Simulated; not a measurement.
# ZrPbO3: the cost of one run

Program: an electronic-structure code. Level of theory: DFT PBEsol, scalar-relativistic, plane waves, PAW. These are calculated values, not measurements.

## 1. The system as given

Symmetry: Amm2, No. 38, orthorhombic system. Conventional cell: a = 4.134 Å, b = 5.890 Å, c = 5.897 Å, α = 90.00°, β = 90.00°, γ = 90.00°. Zr (site symmetry mm2) is surrounded by 6 O at 2.06 to 2.11 Å. Pb (site symmetry mm2) has 12 O at 2.83 to 3.07 Å as nearest neighbours. Around O (site symmetry m) lie 2 Zr at 2.06 to 2.11 Å and 4 Pb at 2.89 to 2.99 Å. O (site symmetry mm2) has 2 Zr at 2.07 Å and 4 Pb at 2.83 to 3.07 Å as nearest neighbours.

As a file:

```
Zr Pb O
1.0
     4.13400    0.00000    0.00000
     0.00000    2.94500    2.94850
     0.00000   -2.94500    2.94850
Zr Pb O
1 1 3
Direct
  0.50000 0.46900 0.46900
  0.00000 0.00000 0.00000
  0.50000 0.48200 0.96200
  0.50000 0.96200 0.48200
  0.00000 0.48000 0.48000
```

Source of the structure: the Crystallography Open Database.

(A quick probe on a coarse mesh, which set the mesh and smearing, is not shown.)

## 3. Coarse relaxation

input.yaml

```yaml
crystal:
  lattice:
    - [4.1340001323, 0.0, 0.0]
    - [0.0, 2.9450000942, 2.9485000943]
    - [0.0, -2.9450000942, 2.9485000943]
  atoms:
    - { symbol: Zr, position: [0.5, 0.469, 0.469] }
    - { symbol: Pb, position: [0.0, 0.0, 0.0] }
    - { symbol: O, position: [0.5, 0.482, 0.962] }
    - { symbol: O, position: [0.5, 0.962, 0.482] }
    - { symbol: O, position: [0.0, 0.48, 0.48] }
basis:
  ecutwfc: 420
kpoints:
  mp_grid: { grid: [6, 6, 6] }
hamiltonian:
  xc: pbesol
scf:
  occupations: { method: gaussian, width: 0.1 }
output:
  forces: true
  stress: true
  eigenvalues: true
relax:
  adjacent_minimum: "off"
  f_tol: 0.05
  max_steps: 80
  cell: { stress_tol: 0.5 }
```

Run with:

```sh
$ dft run input.yaml --threads 4 --pin off --max-ram 10240MiB --backend cpu --events-out ev --progress --plain --runs-dir out
```

**Question.** How long does this run take on 4 threads of Arm Neoverse V1, shared host, and how much memory does it need?

About 35 s, with a peak of 0.43 GiB.
